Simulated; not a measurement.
**Cu3Pd: response to strain**

Aim: deform Cu3Pd (equal xy, yz and zx engineering shear strains of +1 %) and compute stress, forces and field gradients with LAPW, PAW and all-electron datasets made for the crystal.

Method: DFT PBEsol, scalar-relativistic.

### 1 The starting structure

The structure is tetragonal, space group P4/mmm (No. 123). The conventional cell has a = 3.697 Å, b = 3.697 Å, c = 3.659 Å, α = 90.00°, β = 90.00°, γ = 90.00°. Cu (site symmetry mmm) has 8 Cu at 2.60 to 2.61 Å and 4 Pd at 2.60 Å in its first shell of neighbours. Cu (site symmetry 4/mmm) is surrounded by 8 Cu at 2.60 Å and 4 Pd at 2.61 Å. Pd (site symmetry 4/mmm) has 12 Cu at 2.60 to 2.61 Å in its first shell of neighbours.

As a file:

```cif
data_structure
_symmetry_space_group_name_H-M 'P 1'
_symmetry_Int_Tables_number 1
_cell_length_a 3.6970
_cell_length_b 3.6970
_cell_length_c 3.6590
_cell_angle_alpha 90.000
_cell_angle_beta 90.000
_cell_angle_gamma 90.000
_cell_volume 50.01
loop_
_atom_site_label
_atom_site_type_symbol
_atom_site_fract_x
_atom_site_fract_y
_atom_site_fract_z
_atom_site_occupancy
Cu1 Cu 0.00000 0.50000 0.50000 1
Cu2 Cu 0.50000 0.00000 0.50000 1
Cu3 Cu 0.50000 0.50000 0.00000 1
Pd1 Pd 0.00000 0.00000 0.00000 1
```

Atoms are numbered in the order of the input: Cu1, Cu2, Cu3, Pd4.

### 2 The deformed structure

Space group P4/mmm before, C2/m after.

### 3 LAPW, all electrons

Contents of input.yaml:

```yaml
crystal:
  lattice:
    - [3.697, 0.018485, 0.018485]
    - [0.018485, 3.697, 0.018485]
    - [0.018295, 0.018295, 3.659]
  atoms:
    - { symbol: Cu, position: [0.0, 0.5, 0.5] }
    - { symbol: Cu, position: [0.5, 0.0, 0.5] }
    - { symbol: Cu, position: [0.5, 0.5, 0.0] }
    - { symbol: Pd, position: [0.0, 0.0, 0.0] }
kpoints:
  mp_grid: { grid: [11, 11, 11] }
  band_path:
    path:
      - [0.0, 0.0, 0.0]
      - [0.4950862661, -0.4950862661, 0.0]
      - [-0.4950862661, -0.5049137339, 0.0]
      - [-0.5, -0.5, 0.0]
      - [0.0, 0.0, 0.0]
      - [-0.5, -0.5, -0.5]
      - [-0.4901215013, -0.5098784987, -0.5]
      - [0.4901215013, -0.4901215013, -0.5]
      - [0.0, 0.0, -0.5]
    npoints: 5
scf:
  occupations: { method: fermi_dirac, width: 0.05 }
hamiltonian:
  xc: pbesol
  pseudopotentials: { kind: all_electron, lapw: { basis_error: 0.001 } }
output:
  forces: true
  stress: true
  eigenvalues: true
```

The run is started by

```
$ dft run input.yaml --threads 1 --pin off --max-ram 4096MiB --backend cpu --events-out ev --progress --plain --runs-dir out
```

The log of the run:

```text
LAPW: plane waves up to 8.816 Å⁻¹, error target 1.0e-3 eV per atom; small_component_spin mean_spin; Cu in spheres of 1.275 Å, 19 of its electrons in bands, Dirac shells []; Pd in spheres of 1.312 Å, 28 of its electrons in bands, Dirac shells []
Engine: dft
Pseudopotentials: kind: all_electron
Pseudopotential: Cu, LAPW, valence charge 19, Koelling and Harmon's equation, gaussian nucleus
Pseudopotential: Pd, LAPW, valence charge 28, Koelling and Harmon's equation, gaussian nucleus
Functional definition: PBEsol
  exchange = pbesol_x
  correlation = pbesol_c
Crystal: 4 atoms, lattice volume = 50.007 Å³
Basis set: ecut = 296.1164740502441 eV, 593 PW (Γ), exchange–correlation at level 2
Bands: 51, of which v1, the nominal top of the filled ones, is band 43 counted from 1 (42 counted from 0)
Symmetry: 4 space group operations
Space group: C2/m (ITA 12), of the structure as read, at distance tolerance 3.7e-5 Å
k-points: 366 of 1331
Non-local potential: Cu, projectors of the file, none
Non-local potential: Pd, projectors of the file, none
Initial density: superposition of atomic densities (chi_scale 0.1, normalization cell, long waves kept (reshape's long-wave potential 0.00 eV rms))
Initial wavefunctions: plane waves of lowest kinetic energy (no species holds an atomic orbital)
Functional: x = pbesol(κ = 0.804, μ = 0.12345679012345678), c = pbesol(β = 0.046)
iter 1 solved again at ethr=3.47e-3 eV; its pass at ethr=1.00e-1 eV (dr2=2.95e0 eV) is discarded
SCF iter   1: F=—  HF=-272238.665263 eV  |F-HF|=—  |Δ(HF+E_count)|=         —  Δρ=6.97e-2  dr2=2.95e0  ethr=3.47e-3  ⟨swp⟩=2.0  Hψ=127003  notcnv=0
preconditioner: auto → Kerker (q_TF=auto, 2.981 Å⁻¹)  [metal: Δε(μ)=0.003 eV  Ē_g=9.760 eV  σ=0.050 eV  W_gap=0.01  n_scr=26 (ndim 8)  ℏωp=34.4 eV  f_vac=0.000  D(μ)=2.84/eV (n_scr^D=26)]
iter 2 solved again at ethr=1.84e-4 eV; its pass at ethr=3.47e-3 eV (dr2=1.57e-1 eV) is discarded
SCF iter   2: F=—  HF=-272238.185113 eV  |F-HF|=—  |Δ(HF+E_count)|=   4.80e-1  Δρ=2.02e-2  dr2=1.57e-1  ethr=1.84e-4  ⟨swp⟩=2.0  Hψ=95425  notcnv=0  defer=2
SCF iter   3: F=—  HF=-272234.666758 eV  |F-HF|=—  |Δ(HF+E_count)|=    3.52e0  Δρ=1.37e-2  dr2=6.58e-2  ethr=1.84e-4  ⟨swp⟩=3.0  Hψ=64185  notcnv=0
SCF iter   4: F=—  HF=-272234.596121 eV  |F-HF|=—  |Δ(HF+E_count)|=   7.06e-2  Δρ=1.33e-2  dr2=1.36e-1  ethr=7.74e-5  ⟨swp⟩=2.0  Hψ=55744  notcnv=0
SCF iter   5: F=—  HF=-272234.560871 eV  |F-HF|=—  |Δ(HF+E_count)|=   3.52e-2  Δρ=8.25e-3  dr2=5.08e-2  ethr=7.74e-5  ⟨swp⟩=2.0  Hψ=51795  notcnv=0
SCF iter   6: F=—  HF=-272234.553250 eV  |F-HF|=—  |Δ(HF+E_count)|=   7.62e-3  Δρ=3.47e-3  dr2=1.18e-2  ethr=5.97e-5  ⟨swp⟩=2.0  Hψ=52348  notcnv=0
SCF iter   7: F=—  HF=-272234.556019 eV  |F-HF|=—  |Δ(HF+E_count)|=   2.77e-3  Δρ=2.24e-3  dr2=4.84e-3  ethr=1.39e-5  ⟨swp⟩=2.0  Hψ=53637  notcnv=0
SCF iter   8: F=—  HF=-272234.551236 eV  |F-HF|=—  |Δ(HF+E_count)|=   4.78e-3  Δρ=7.44e-4  dr2=1.42e-4  ethr=5.69e-6  ⟨swp⟩=2.0  Hψ=53398  notcnv=0
SCF iter   9: F=—  HF=-272234.551208 eV  |F-HF|=—  |Δ(HF+E_count)|=   2.81e-5  Δρ=2.49e-4  dr2=7.38e-5  ethr=1.67e-7  ⟨swp⟩=2.0  Hψ=53626  notcnv=0
SCF iter  10: F=—  HF=-272234.551198 eV  |F-HF|=—  |Δ(HF+E_count)|=   1.06e-5  Δρ=1.84e-4  dr2=4.30e-5  ethr=8.69e-8  ⟨swp⟩=2.0  Hψ=53625  notcnv=0
SCF iter  11: F=—  HF=-272234.551189 eV  |F-HF|=—  |Δ(HF+E_count)|=   8.36e-6  Δρ=6.85e-5  dr2=3.46e-6  ethr=5.06e-8  ⟨swp⟩=2.0  Hψ=53624  notcnv=0
SCF iter  12: F=—  HF=-272234.551185 eV  |F-HF|=—  |Δ(HF+E_count)|=   4.20e-6  Δρ=2.79e-5  dr2=4.58e-7  ethr=4.07e-9  ⟨swp⟩=2.0  Hψ=53625  notcnv=0
SCF iter  13: F=—  HF=-272234.551185 eV  |F-HF|=—  |Δ(HF+E_count)|=   2.09e-7  Δρ=1.03e-5  dr2=5.80e-8  ethr=5.39e-10  ⟨swp⟩=2.0  Hψ=53625  notcnv=0
SCF iter  14: F=-272234.551185 eV  HF=-272234.551185 eV  |F-HF|=1.28e-9  |Δ(HF+E_count)|=   7.64e-8  Δρ=1.97e-6  dr2=1.97e-9  ethr=6.82e-11  ⟨swp⟩=2.0  Hψ=53625  notcnv=0
SCF 1 converged in 14 iterations: F = -272234.551185 eV  dr2 = 1.97e-9
NSCF: frozen V_eff on 41 k-points
SCF converged after 14 iterations
Free energy (F): -272234.551185 eV
Harris-Foulkes:  -272234.551185 eV  (|F-HF|=1.28e-9)
Internal energy: -272234.537901 eV  (E = F + TS)
E sigma→0 (E₀):  -272234.544543 eV
Entropy (-TS):   -0.013284 eV (-3.321 meV/atom)
Fermi energy:    17.791794 eV
--- Per-component energies (eV) ---
  E_band       = -4234.686037
  E_kinetic    = 280511.607930
  E_xc         = -9266.212482
  E_electrostatic = -543479.933349  (all electrons and nuclei)
  E_smearing   = -0.013284  (= −TS)
  E_closure    = 0.000000  (closes the sum)
  E_atoms      = -272216.727373  (free atoms, spherical and without spin; not in F)
  Σ components = -272234.551185   (vs F -272234.551185, Δ=0.00e0)
  Basis errors (estimates in eV, not in F): energy 2.3e-4 per atom: plane waves 2.0e-4 (1.0e-4 summed), levels above the bands 4.5e-109, relativity 8.9e-9, radial functions 2.4e-5, core shells 2.4e-7; eigenvalues (radial functions only) 1.3e-6; not estimated: angular momenta, meshes, grids; target (lapw.basis_error) 1.0e-3; muffin-tin radii Cu 1.275 Å, Pd 1.312 Å
--- Forces (eV/Å), atoms counted from 1 ---
  atom   1  Cu     0.00000000     0.00000000     0.00000000
  atom   2  Cu     0.00000000     0.00000000    -0.00000000
  atom   3  Cu     0.00000000     0.00000000     0.00000000
  atom   4  Pd     0.00000000    -0.00000000     0.00000000
  max |Σ_I F_I| component: 7.89e-31 eV/Å
--- Stress (GPa, compression-positive) ---
       -4.165469      -0.731339      -0.806033
       -0.731339      -4.165469      -0.806033
       -0.806033      -0.806033      -3.578100
  P = ⅓ Tr σ = -3.9697 GPa (-39.697 kbar)
--- Band table (eV; the first three rows and the last of 366) ---
  k-point 0: bands = ["-306.6889", "-306.6887", "-306.6859", "-306.6780", "-306.6772", "-94.0375", "-94.0229", "-94.0182", "-66.3170", "-51.6089", "-51.5967", "-51.5941", "-51.5452", "-51.5447", "-51.5376", "-51.5336", "-51.5326", "-51.5246", "-32.0807", "-32.0801", "-32.0699", "9.0973", "12.6339", "12.6393", "13.3825", "13.3868", "13.3940", "13.5087", "15.0722", "15.1441", "15.1887", "16.0189", "16.0666", "16.5256", "16.6383", "16.6554", "16.6555", "16.9896", "16.9989", "17.3863", "17.4312", "17.4376", "19.7508", "19.7735", "19.9772", "26.0187", "26.0507", "26.2990", "29.7088", "29.7916", "30.0900"]
  k-point 1: bands = ["-306.6889", "-306.6887", "-306.6859", "-306.6780", "-306.6772", "-94.0374", "-94.0230", "-94.0182", "-66.3170", "-51.6080", "-51.5961", "-51.5933", "-51.5458", "-51.5452", "-51.5376", "-51.5343", "-51.5327", "-51.5250", "-32.0807", "-32.0805", "-32.0702", "9.1997", "12.6827", "12.6835", "13.4134", "13.4204", "13.4275", "13.5390", "15.0857", "15.1669", "15.1701", "16.0295", "16.0380", "16.4982", "16.5434", "16.5460", "16.6383", "16.9458", "16.9568", "17.2379", "17.2397", "17.3844", "19.4481", "20.0928", "20.1127", "26.0327", "26.0355", "27.0073", "29.6005", "29.6704", "29.9566"]
  k-point 2: bands = ["-306.6889", "-306.6887", "-306.6859", "-306.6780", "-306.6772", "-94.0370", "-94.0234", "-94.0182", "-66.3170", "-51.6052", "-51.5945", "-51.5911", "-51.5478", "-51.5464", "-51.5378", "-51.5366", "-51.5329", "-51.5260", "-32.0818", "-32.0807", "-32.0708", "9.5027", "12.7843", "12.8240", "13.5023", "13.5209", "13.5291", "13.6294", "15.0302", "15.2011", "15.2475", "15.9561", "16.0595", "16.2012", "16.2027", "16.4193", "16.6383", "16.7820", "16.8672", "16.8972", "16.9090", "17.3782", "18.3359", "20.8819", "20.9010", "25.9804", "26.0829", "28.6780", "29.0474", "29.1841", "29.3941"]
  k-point 365: bands = ["-306.6889", "-306.6887", "-306.6859", "-306.6780", "-306.6772", "-94.0353", "-94.0218", "-94.0214", "-66.3165", "-51.6315", "-51.5764", "-51.5735", "-51.5655", "-51.5583", "-51.5538", "-51.5243", "-51.5217", "-51.5162", "-32.0859", "-32.0858", "-32.0757", "12.4950", "12.5210", "12.5445", "13.5322", "14.8659", "14.9319", "15.0382", "15.0907", "15.1353", "15.1492", "15.2002", "15.2277", "16.3217", "16.3657", "16.3754", "16.5223", "16.8369", "16.8845", "16.9426", "16.9527", "17.1933", "17.6533", "17.9084", "17.9879", "22.6416", "22.8394", "23.0379", "23.7085", "36.9751", "37.0331"]
```

It took 3.7 min on 1 thread of Intel Xeon 6975P-C (Granite Rapids), shared host; peak memory 2.7 GiB.

This run gives: pressure -3.97 GPa; no gap.

### 4 PAW with frozen cores

Contents of input.yaml:

```yaml
crystal:
  lattice:
    - [3.697, 0.018485, 0.018485]
    - [0.018485, 3.697, 0.018485]
    - [0.018295, 0.018295, 3.659]
  atoms:
    - { symbol: Cu, position: [0.0, 0.5, 0.5] }
    - { symbol: Cu, position: [0.5, 0.0, 0.5] }
    - { symbol: Cu, position: [0.5, 0.5, 0.0] }
    - { symbol: Pd, position: [0.0, 0.0, 0.0] }
kpoints:
  mp_grid: { grid: [11, 11, 11] }
scf:
  occupations: { method: fermi_dirac, width: 0.05 }
hamiltonian:
  xc: pbesol
  pseudopotentials: { kind: paw }
output:
  forces: true
  stress: true
  eigenvalues: true
  efg: { contact_densities: true }
```

The run is started by

```
$ dft run input.yaml --threads 1 --pin off --max-ram 4096MiB --backend cpu --events-out ev --progress --plain --runs-dir out
```

The log of the run:

```text
Pd: output.efg is read without spin–orbit coupling, which moves field gradients at and beside such atoms by some per cent and up to a factor of two; PAW files take it under magnetization.noncollinear and magnetization.spin_orbit
[... 1 set-up line as earlier in the session ...]
Pseudopotentials: kind: paw
Pseudopotential: Cu, paw, valence charge 19, recommended cutoff 420 eV (normal)
Pseudopotential: Pd, paw, valence charge 18, recommended cutoff 420 eV (normal)
[... 3 set-up lines as earlier in the session ...]
Crystal: 4 atoms, lattice volume = 50.007 Å³
Basis set: ecut = 420 eV, 977 PW (Γ), exchange–correlation on 50×50×50 points (8 copies of the dense FFT grid, shifted against one another)
Bands: 45, of which v1, the nominal top of the filled ones, is band 38 counted from 1 (37 counted from 0)
[... 2 set-up lines as earlier in the session ...]
k-points: 366 of 1331
Non-local potential: Cu, projectors of the file, l = 0: 3, l = 1: 2, l = 2: 3, l = 3: 1
Non-local potential: Pd, projectors of the file, l = 0: 2, l = 1: 2, l = 2: 2, l = 3: 1
PAW form: soft (Blöchl's): semilocal exchange-correlation on the pseudo side does not see the compensation charge
PAW frozen core: Cu, regenerated for the run's functional, and the local potential with it (the file was generated under x = pbe(κ = 0.804, μ = 0.2195149727645171), c = pbe(β = 0.06672455060314922))
PAW frozen core: Pd, regenerated for the run's functional, and the local potential with it (the file was generated under x = pbe(κ = 0.804, μ = 0.2195149727645171), c = pbe(β = 0.06672455060314922))
PAW one-centre angular grid: Cu, 590 points (default); XC on 64 Gauss nodes
PAW one-centre angular grid: Pd, 590 points (default); XC on 64 Gauss nodes
Initial density: superposition of atomic densities (neutral atoms: chi_scale 0, normalization atom), corrected by the library's trained network
Initial wavefunctions: pseudopotential atomic-orbital guess
[... 1 set-up line as earlier in the session ...]
SCF iter   1: F=—  HF=-26673.349694 eV  |F-HF|=—  |Δ(HF+E_count)|=         —  Δρ=1.85e-2  dr2=9.33e-2  ethr=1.77e-3  ⟨swp⟩=6.2  Hψ=62410  notcnv=0  defer=11
preconditioner: auto → Kerker (q_TF=auto, 2.919 Å⁻¹)  [metal: Δε(μ)=0.039 eV  Ē_g=9.699 eV  σ=0.050 eV  W_gap=0.19  n_scr=18 (ndim 8)  ℏωp=34.4 eV  f_vac=0.000  D(μ)=1.72/eV (n_scr^D=18)]
SCF iter   2: F=—  HF=-26673.329624 eV  |F-HF|=—  |Δ(HF+E_count)|=   2.01e-2  Δρ=2.90e-3  dr2=3.20e-3  ethr=1.24e-4  ⟨swp⟩=2.1  Hψ=28532  notcnv=0  defer=708
SCF iter   3: F=—  HF=-26673.328476 eV  |F-HF|=—  |Δ(HF+E_count)|=   1.15e-3  Δρ=2.13e-3  dr2=1.59e-3  ethr=4.27e-6  ⟨swp⟩=2.5  Hψ=26827  notcnv=0  defer=708
SCF iter   4: F=—  HF=-26673.327970 eV  |F-HF|=—  |Δ(HF+E_count)|=   5.06e-4  Δρ=2.62e-4  dr2=3.06e-5  ethr=2.12e-6  ⟨swp⟩=2.4  Hψ=20898  notcnv=0  defer=708
SCF iter   5: F=—  HF=-26673.328019 eV  |F-HF|=—  |Δ(HF+E_count)|=   4.86e-5  Δρ=1.13e-4  dr2=3.72e-6  ethr=4.08e-8  ⟨swp⟩=2.0  Hψ=23718  notcnv=0  defer=708
SCF iter   6: F=—  HF=-26673.328021 eV  |F-HF|=—  |Δ(HF+E_count)|=   2.14e-6  Δρ=3.08e-5  dr2=3.96e-7  ethr=4.95e-9  ⟨swp⟩=2.6  Hψ=28933  notcnv=0  defer=708
SCF iter   7: F=-26673.328021 eV  HF=-26673.328021 eV  |F-HF|=5.60e-8  |Δ(HF+E_count)|=   4.38e-8  Δρ=1.30e-5  dr2=6.34e-8  ethr=1.33e-10  ⟨swp⟩=7.7  Hψ=67223  notcnv=0
SCF 1 converged in 7 iterations: F = -26673.328021 eV  dr2 = 6.34e-8
SCF converged after 7 iterations
Free energy (F): -26673.328021 eV
Harris-Foulkes:  -26673.328021 eV  (|F-HF|=5.60e-8)
Internal energy: -26673.314744 eV  (E = F + TS)
E sigma→0 (E₀):  -26673.321383 eV
Entropy (-TS):   -0.013277 eV (-3.319 meV/atom)
Fermi energy:    17.405785 eV
--- Per-component energies (eV) ---
  E_band       = -1196.898993
  E_kinetic    = 1415.074950
  E_local      = -13996.119231  (includes V_loc(G=0)·N_el)
  E_nonlocal   = 1397.530047
  E_hartree    = 6114.037300
  E_xc         = -434.710052
  E_vxc        = -557.279036  (∫ρ·V_xc dr)
  E_paw        = -8567.244309  (= ΣΔE_a)
  E_vpaw       = -1684.191913  (= ΣTr[D̂ρ^β])
  E_aug_tail   = 0.000974  (compensation charges beyond the density's cutoff)
  E_ewald      = -12602.805554
  E_core_change = 0.921131  (= ΣΔE_core)
  E_smearing   = -0.013277  (= −TS)
  E_closure    = -0.000000  (closes the sum)
  Σ components = -26673.328021   (vs F -26673.328021, Δ=0.00e0)
--- Forces (eV/Å), atoms counted from 1 ---
  atom   1  Cu     0.00000000     0.00000000    -0.00000000
  atom   2  Cu    -0.00000000     0.00000000     0.00000000
  atom   3  Cu     0.00000000     0.00000000     0.00000000
  atom   4  Pd     0.00000000     0.00000000    -0.00000000
  max |Σ_I F_I| component: 2.60e-29 eV/Å
--- Stress (GPa, compression-positive) ---
       -4.155921      -0.733397      -0.807869
       -0.733397      -4.155921      -0.807869
       -0.807869      -0.807869      -3.567916
  P = ⅓ Tr σ = -3.9599 GPa (-39.599 kbar)
--- PAW observables at the nuclei: V_zz in 10²¹ V/m², potentials from the cell's mean, atoms counted from 1 ---
  atom   1  Cu V_zz =    +2.541527   η = 0.0471   by run symmetry: allowed
            electrostatic potential = -3763.182131 V   contact ρ = 147254.767702 e/Å³
  atom   2  Cu V_zz =    +2.541527   η = 0.0471   by run symmetry: allowed
            electrostatic potential = -3763.182131 V   contact ρ = 147254.767702 e/Å³
  atom   3  Cu V_zz =    +2.486507   η = 0.0454   by run symmetry: allowed
            electrostatic potential = -3763.168008 V   contact ρ = 147254.614909 e/Å³
  atom   4  Pd V_zz =    -0.073577   η = 0.3380   by run symmetry: allowed
            electrostatic potential = -7251.865884 V   contact ρ = 864353.065739 e/Å³
--- Band table (eV; the first three rows and the last of 366) ---
  k-point 0: bands = ["-94.4269", "-94.4121", "-94.4075", "-66.7147", "-51.9962", "-51.9836", "-51.9808", "-51.9309", "-51.9301", "-51.9229", "-51.9196", "-51.9184", "-51.9100", "-32.4740", "-32.4734", "-32.4628", "8.7069", "12.2511", "12.2567", "12.9984", "13.0027", "13.0097", "13.1228", "14.6850", "14.7566", "14.8012", "15.6317", "15.6793", "16.1400", "16.2515", "16.2685", "16.2685", "16.6032", "16.6126", "17.0004", "17.0454", "17.0519", "19.3650", "19.3878", "19.5916", "25.6271", "25.6643", "25.9103", "29.3154", "29.3979"]
  k-point 1: bands = ["-94.4268", "-94.4123", "-94.4075", "-66.7147", "-51.9953", "-51.9830", "-51.9801", "-51.9316", "-51.9305", "-51.9230", "-51.9203", "-51.9185", "-51.9104", "-32.4740", "-32.4738", "-32.4631", "8.8093", "12.2999", "12.3007", "13.0292", "13.0362", "13.0432", "13.1530", "14.6986", "14.7795", "14.7825", "15.6424", "15.6508", "16.1126", "16.1564", "16.1589", "16.2515", "16.5594", "16.5704", "16.8520", "16.8539", "16.9985", "19.0623", "19.7073", "19.7273", "25.6445", "25.6461", "26.6175", "29.2080", "29.2772"]
  k-point 2: bands = ["-94.4263", "-94.4127", "-94.4075", "-66.7146", "-51.9926", "-51.9815", "-51.9779", "-51.9335", "-51.9318", "-51.9231", "-51.9225", "-51.9186", "-51.9113", "-32.4751", "-32.4740", "-32.4637", "9.1126", "12.4010", "12.4410", "13.1181", "13.1365", "13.1446", "13.2434", "14.6431", "14.8138", "14.8600", "15.5689", "15.6723", "15.8141", "15.8157", "16.0336", "16.2515", "16.3956", "16.4810", "16.5112", "16.5227", "16.9924", "17.9498", "20.4968", "20.5160", "25.5931", "25.6928", "28.2858", "28.6576", "28.7933"]
  k-point 365: bands = ["-94.4248", "-94.4110", "-94.4107", "-66.7141", "-52.0191", "-51.9621", "-51.9590", "-51.9513", "-51.9450", "-51.9411", "-51.9098", "-51.9069", "-51.9013", "-32.4792", "-32.4792", "-32.4686", "12.1108", "12.1369", "12.1603", "13.1480", "14.4797", "14.5456", "14.6504", "14.7030", "14.7480", "14.7615", "14.8131", "14.8409", "15.9344", "15.9784", "15.9884", "16.1358", "16.4505", "16.4979", "16.5559", "16.5661", "16.8065", "17.2663", "17.5223", "17.6019", "22.2561", "22.4539", "22.6520", "23.3184", "36.5873"]
```

It took 20 s on 1 thread of Intel Xeon 6975P-C (Granite Rapids), shared host; peak memory 0.87 GiB.

This run gives: pressure -3.96 GPa; no gap; Vzz Cu1 2.54 (η = 0.05), Cu3 2.49 (η = 0.05), Pd4 -0.07 (η = 0.34) (10²¹ V/m²).

(Part 1 of 2 ends here.)
